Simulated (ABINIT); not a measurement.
Crystal: TaRu.

```
Ta Ru
1.0
     1.65412   -2.34161    0.00000
     1.65412    2.34161    0.00000
     0.00000    0.00000    4.16242
Ta Ru
1 1
Direct
  0.50000 0.50000 0.50000
  0.00000 0.00000 0.00000
```

The cell comes from a database or a generator and needn't be the stable form of this composition.

* Program: ABINIT 10.8.3 (patched build)
* Task: relaxation of cell and atoms
* Functional: PBE
* Potentials or basis: JTH PAW PBE v2.0
* Cutoff: 517 eV
* k mesh: 6 × 6 × 5
* Occupations: fermi-dirac, width 0.05 eV
* Spin: no spin polarisation

At the start: pressure -0.4 GPa; volume 16.12 Å³/atom.

Q: Where does the relaxation end?

A: Over 11 steps the energy falls by 149.3 meV/atom and the volume is 16.02 Å³/atom (-0.6 %); space group P4/mmm (No. 123, to 0.05 Å).

Step by step:
```tsv
step	energy change (eV)	largest force (eV/Å)	pressure (GPa)	volume (Å³)
1	0.0000	0.0000	-0.40	32.24
2	-0.0006	0.0000	-0.22	32.22
3	-0.0123	0.0000	1.95	31.88
4	-0.0188	0.0000	2.79	31.74
5	-0.0269	0.0000	2.48	31.77
6	-0.0704	0.0000	0.08	32.08
7	-0.1845	0.0000	-1.31	32.29
8	-0.2875	0.0000	0.08	32.09
9	-0.2980	0.0000	-0.88	32.17
10	-0.2982	0.0000	0.04	32.04
11	-0.2986	0.0000	0.00	32.05
```

Final structure:
```xyz
2
Lattice="2.1310 -2.1292 0.0000 2.1310 2.1292 0.0000 0.0000 0.0000 3.5314" Properties=species:S:1:pos:R:3 pbc="T T T"
Ta    2.1310    0.0000    1.7657
Ru    0.0000    0.0000    0.0000
```

Caveat: the k mesh is coarse (spacing up to 0.39 Å⁻¹), so the values aren't converged; the log and the count of SCF iterations are those of the last ABINIT call alone.

The PBE cell relaxation behind this (2 atoms in its input) needed 4.4 min of wall time on one thread of Arm Neoverse V2. The host was shared, so the time is rough.
